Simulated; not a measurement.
# YC2: what changed settings do

Aim: change settings of a sound input for YC2 at random, sound and unsound, see how each run ends, and step back from each failure until it runs.

Program: an electronic-structure code. Level of theory: DFT PBE, scalar-relativistic, plane waves, PAW for the reference; the trials change it, as their inputs show. These are calculated values, not measurements.

5 further runs of the same task are left out: 2 that didn't finish, 3 set aside as unsound or not needed.

## (1) Starting point

It takes space group I4/mmm (No. 139, tetragonal). Conventional cell: a = 3.674 Å, b = 3.674 Å, c = 6.186 Å, α = 90.00°, β = 90.00°, γ = 90.00°. Y (site symmetry 4/mmm) has 10 C at 2.45 to 2.68 Å as nearest neighbours. Around C (site symmetry 4mm) lie 1 C at 1.30 Å.

As a file:

```cif
data_structure
_symmetry_space_group_name_H-M 'I4/mmm'
_symmetry_Int_Tables_number 139
_cell_length_a 3.6737
_cell_length_b 3.6737
_cell_length_c 6.1861
_cell_angle_alpha 90.000
_cell_angle_beta 90.000
_cell_angle_gamma 90.000
_cell_volume 83.49
loop_
_atom_site_label
_atom_site_type_symbol
_atom_site_symmetry_multiplicity
_atom_site_Wyckoff_symbol
_atom_site_fract_x
_atom_site_fract_y
_atom_site_fract_z
_atom_site_occupancy
Y1 Y 2 a 0.00000 0.00000 0.00000 1
C1 C 4 e 0.50000 0.50000 0.10469 1
```

Source of the structure: the Materials Project (structure only). It is taken as it stands there.

## (2) The reference input

Contents of input.yaml:

```yaml
crystal:
  lattice:
    - [-1.8368480208, 1.8368480208, 3.0930619786]
    - [1.8368480208, -1.8368480208, 3.0930619786]
    - [1.8368480208, 1.8368480208, -3.0930619786]
  atoms:
    - { symbol: "Y", position: [0.0, 0.0, 0.0] }
    - { symbol: C, position: [0.60468846, 0.60468846, 0.0] }
    - { symbol: C, position: [0.39531154, 0.39531154, 0.0] }
basis:
  ecutwfc: 420
kpoints:
  mp_grid: { grid: [6, 6, 6] }
hamiltonian:
  xc: pbe
scf:
  occupations: { method: gaussian, width: 0.1 }
output:
  forces: true
  stress: true
  eigenvalues: true
```

Its results, from an earlier run: -1450.3881 eV/atom at zero smearing, pressure 0.89 GPa, largest force 0.380 eV/Å, no gap on the mesh, in 6 SCF cycles and 3.7 s.

The inputs are trials, many of them unsound on purpose. Their numbers show the effect of the settings and aren't properties of the material. Energies are extrapolated to zero smearing. Many trials also carry a cap on SCF cycles, which stays when other changes are undone.

## (3) Trial 1

input.yaml: that of step 2 with these lines changed.

```diff
@@ -10,3 +10,3 @@
 basis:
-  ecutwfc: 420
+  ecutwfc: 99.0
 kpoints:
@@ -17,2 +17,3 @@
   occupations: { method: gaussian, width: 0.1 }
+  max_iter: 76
 output:
```

Started as:

```
dft run input.yaml --threads 1 --pin off --max-ram 1331MiB --backend cpu --events-out ev --progress --plain --runs-dir out
```

What it wrote (excerpt; [...] marks lines left out):

```text
Warning: basis.ecutwfc = 99 eV is below the records' recommended 420 eV, and the density's cutoff is lower with it unless basis.ecutrho_ratio is high enough to keep the records' density cutoff: compare with a run at a higher cutoff
Warning: RAYON_NUM_THREADS=1 ignored (pool sized by the plan → 1); use --threads N
[...]
Pseudopotentials: kind: paw
Pseudopotential: Y, paw, valence charge 11, recommended cutoff 420 eV (normal), Y.paw
Pseudopotential: C, paw, valence charge 4, recommended cutoff 420 eV (normal), C.paw
Functional definition: PBE
[...]
Crystal: 3 atoms, lattice volume = 41.744 Å³
Basis set: ecut = 99 eV, 89 PW (Γ), exchange–correlation on 30×30×30 points (8 copies of the dense FFT grid, shifted against one another)
Bands: 14, of which v1, the nominal top of the filled ones, is band 10 counted from 1 (9 counted from 0)
Symmetry: 16 space group operations
Space group: I4/mmm (ITA 139), of the structure as read, at distance tolerance 3.5e-5 Å
k-points: 30 of 216
[...]
SCF iter   1: F=—  HF=-4315.988265 eV  |F-HF|=—  |Δ(HF+E_count)|=         —  Δρ=1.87e-1  dr2=9.80e0  ethr=1.77e-3  ⟨swp⟩=4.7  Hψ=2077  notcnv=0
[...]
SCF iter   8: F=-4311.255561 eV  HF=-4311.255561 eV  |F-HF|=7.89e-10  |Δ(HF+E_count)|=   1.09e-8  Δρ=2.27e-6  dr2=1.55e-9  ethr=5.26e-10  ⟨swp⟩=3.2  Hψ=1188  notcnv=0
[...]
SCF converged after 8 iterations
Free energy (F): -4311.255561 eV
[...]
E sigma→0 (E₀):  -4311.251648 eV
Entropy (-TS):   -0.007826 eV (-2.609 meV/atom)
Fermi energy:    12.441232 eV
[...]
--- Forces (eV/Å), atoms counted from 1 ---
  atom   1  Y      0.00000000     0.00000000     0.00000000
  atom   2  C     -0.00000000    -0.00000000     7.62380107
  atom   3  C      0.00000000     0.00000000    -7.62380107
[...]
--- Stress (GPa, compression-positive) ---
       24.276490       0.000000       0.000000
        0.000000      24.276490       0.000000
        0.000000      -0.000000      72.300447
  P = ⅓ Tr σ = 40.2845 GPa (402.845 kbar)
--- Band table (eV; the first three rows and the last of 30) ---
  k-point 0: bands = ["-35.0999", "-11.6946", "-11.5305", "-11.5305", "-6.0572", "5.4767", "6.1893", "10.0128", "10.0128", "11.5236", "11.5236", "13.1710", "14.4621", "15.7050"]
[...]
```

Run time: 1.8 s. Hardware: 1 thread of an x86-64 CPU, shared host; peak memory 0.27 GiB.

The run converges in 8 SCF iterations on 30 irreducible k-points: energy 13.30 eV per atom above the reference, pressure 40.28 GPa, largest force 7.624 eV/Å, no gap on the mesh. It warns that the cutoff lies under the recommended one.

## (4) Trial 2

Contents of input.yaml:

```yaml
crystal:
  lattice:
    - [-1.8368480208, 1.8368480208, 3.0930619786]
    - [1.8368480208, -1.8368480208, 3.0930619786]
    - [1.8368480208, 1.8368480208, -3.0930619786]
  atoms:
    - { symbol: "Y", position: [0.1361027135, 0.0, 0.1361027135], spin: 1.0 }
    - { symbol: C, position: [0.60468846, 0.60468846, 0.0] }
    - { symbol: C, position: [0.39531154, 0.39531154, 0.0] }
basis:
  ecutwfc: 150
kpoints:
  mp_grid: { kspacing: 0.95 }
hamiltonian:
  xc: pbe
  dispersion: d3bj
scf:
  occupations: { method: gaussian, width: 0.1 }
  lower_state_search: standard
  algorithm: direct_min
  convergence: { dr2_threshold: "1e-11 eV" }
  max_iter: 65
output:
  forces: true
  stress: true
  eigenvalues: true
  populations: true
magnetization:
  spin_polarized: true
```

Started as:

```
dft run input.yaml --threads 1 --pin off --max-ram 1331MiB --backend cpu --events-out ev --progress --plain --runs-dir out
```

What it wrote (excerpt; [...] marks lines left out):

```text
Warning: basis.ecutwfc = 150 eV is below the records' recommended 420 eV, and the density's cutoff is lower with it unless basis.ecutrho_ratio is high enough to keep the records' density cutoff: compare with a run at a higher cutoff
Warning: RAYON_NUM_THREADS=1 ignored (pool sized by the plan → 1); use --threads N
[...]
Pseudopotentials: kind: paw
Pseudopotential: Y, paw, valence charge 11, recommended cutoff 420 eV (normal), Y.paw
Pseudopotential: C, paw, valence charge 4, recommended cutoff 420 eV (normal), C.paw
Functional definition: PBE
[...]
Crystal: 3 atoms, lattice volume = 41.744 Å³
Basis set: ecut = 150 eV, 171 PW (Γ), exchange–correlation on 36×36×36 points (8 copies of the dense FFT grid, shifted against one another)
Bands: 14, of which v1, the nominal top of the filled ones, is band 10 counted from 1 (9 counted from 0)
Symmetry: 4 space group operations
Space group: Imm2 (ITA 44), of the structure as read, at distance tolerance 3.5e-5 Å
Magnetic group: BNS 44.229 (UNI 327), of the structure as read, at distance tolerance 3.5e-5 Å
k-points: 8 of 27 (time reversal used)
[...]
Starting moments: Σ|m| = 1 μB on 1 of 3 sites
[...]
WARN: the starting moments were not kept: the SCF closed with an absolute magnetisation of 2.0e-6 μB, where they sum to 1 μB in size (1 site). That is at most 0.1 of that sum. Measured as dr2_m measures the in/out step, that magnetisation stands 4.8e-13 eV from none, at or under the [...]
Absolute magnetization: 0.0000 μB (∫|ρ↑−ρ↓|, with the PAW one-centre terms)
Spin contamination: 0.0000 ħ² per cell (⟨S²⟩ above its minimum at these occupations)
Per-site moments (μB) at R_I (Å): [(2.5657211606225234e-7, 0.9744590702778727), (7.835727735529373e-8, 0.5342830271199085), (7.835727734838914e-8, 0.5342830271199085)]
Free energy (F): -4339.632995 eV
[...]
E sigma→0 (E₀):  -4339.628751 eV
Entropy (-TS):   -0.008487 eV (-2.829 meV/atom)
Fermi energy:    11.440385 eV
[...]
--- Forces (eV/Å), atoms counted from 1 ---
  atom   1  Y      0.00000000    -3.32196305     0.00000000
  atom   2  C      0.00000000     1.66098161     1.35808737
  atom   3  C      0.00000000     1.66098161    -1.35808737
[...]
--- Stress (GPa, compression-positive) ---
       23.178679       0.000000       0.000000
        0.000000      12.310140       0.000000
        0.000000       0.000000      -0.697090
  P = ⅓ Tr σ = 11.5972 GPa (115.972 kbar)
--- Band table (eV; the first three rows and the last of 16) ---
  k-point 0 ↑: bands = ["-32.5759", "-12.0117", "-11.9338", "-11.3750", "-5.3580", "5.2681", "5.4427", "7.4936", "7.5797", "10.4401", "12.0037", "12.8889", "14.2177", "15.7336"]
[...]
--- Löwdin populations: 3 sites ---
  site symbol       q [e]    m [muB]
     0      Y     10.2521     0.0000
     1      C      4.3403     0.0000
     2      C      4.3403     0.0000
  spilling = 0.003542 (of n_electrons = 19.000000)
```

It took 5.1 s on 1 thread of an x86-64 CPU, shared host; peak memory 0.29 GiB.

The run converges in 12 SCF iterations on 8 irreducible k-points: pressure 11.60 GPa, largest force 3.322 eV/Å, no gap on the mesh, cell moment 0.00 μB. It warns that the cutoff lies under the recommended one; that the starting moments were lost.

## (5) Trial 3

input.yaml: that of step 2 with these lines changed.

```diff
@@ -11,2 +11,3 @@
   ecutwfc: 420
+  xc_grid: 2
 kpoints:
@@ -16,3 +17,4 @@
 scf:
-  occupations: { method: gaussian, width: 0.1 }
+  occupations: { method: fixed }
+  max_iter: 59
 output:
```

Started as:

```
dft run input.yaml --threads 1 --pin off --max-ram 1331MiB --backend cpu --events-out ev --progress --plain --runs-dir out
```

What it wrote:

```text
Error: inconsistent input (scf.occupations.method, magnetization): a σ = 0 step fill (method: fixed, or a smearing width below the step floor) cannot realise an odd electron count (19) without a locked total moment — the per-k integer fill puts the same N_el/2 bands in each spin channel; set magnetization.spin_polarized: true with magnetization.spin_locking.lock_magnetization: hard and an odd magnetization.initial_magnetization (the unpaired electron then fills one channel), or use a smearing method with a finite width, such as fermi_dirac
```

It took 0.17 s on 1 thread, shared host; peak memory 0.08 GiB.

The program refuses the input.

## (6) Trial 3, with the occupations set back

input.yaml: that of step 5 with these lines changed.

```diff
@@ -17,3 +17,3 @@
 scf:
-  occupations: { method: fixed }
+  occupations: { method: gaussian, width: 0.1 }
   max_iter: 59
```

Started as:

```
dft run input.yaml --threads 1 --pin off --max-ram 1331MiB --backend cpu --events-out ev --progress --plain --runs-dir out
```

What it wrote (excerpt; [...] marks lines left out):

```text
[...]
SCF converged after 6 iterations
Free energy (F): -4351.168649 eV
[...]
E sigma→0 (E₀):  -4351.164438 eV
Entropy (-TS):   -0.008423 eV (-2.808 meV/atom)
Fermi energy:    11.005943 eV
[...]
--- Forces (eV/Å), atoms counted from 1 ---
  atom   1  Y      0.00000000     0.00000000     0.00000000
  atom   2  C      0.00000000     0.00000000     0.37966205
  atom   3  C      0.00000000     0.00000000    -0.37966205
[...]
--- Stress (GPa, compression-positive) ---
        0.716523       0.000000       0.000000
        0.000000       0.716523      -0.000000
        0.000000      -0.000000       1.238743
  P = ⅓ Tr σ = 0.8906 GPa (8.906 kbar)
--- Band table (eV; the first three rows and the last of 30) ---
  k-point 0: bands = ["-31.7031", "-11.6811", "-11.6811", "-11.4829", "-4.6712", "5.1646", "6.0978", "7.6395", "7.6395", "10.4428", "10.4428", "11.4018", "13.4343", "13.8875"]
[...]
```

Run time: 3.2 s. Hardware: 1 thread of an x86-64 CPU, shared host; peak memory 0.31 GiB.

The run converges in 6 SCF iterations on 30 irreducible k-points: the reference's energy to 0.01 meV per atom, pressure 0.89 GPa, largest force 0.380 eV/Å, no gap on the mesh.

## (7) Results

| trial | keys drawn | first outcome | set back | last run, energy against the reference (per atom) | its CPU time |
| --- | --- | --- | --- | --- | --- |
| 1 | the wavefunction cutoff | converged | none | 13.30 eV | 1.3 s |
| 2 | the structure, the dispersion correction, the wavefunction cutoff, the SCF limits, the k-points, the search for lower states, the solver, the spin settings | converged | none | n/a | 4.2 s |
| 3 | the occupations, the grid and accuracy keys | refused | the occupations | 0.00 meV | 2.5 s |

Of the 3 drawn inputs in this table 2 converged at once. Energies (at zero smearing) are compared only where functional, U, dispersion, potentials, charge, fields and number of atoms are the reference's. Settings here are deliberately varied, not converged.
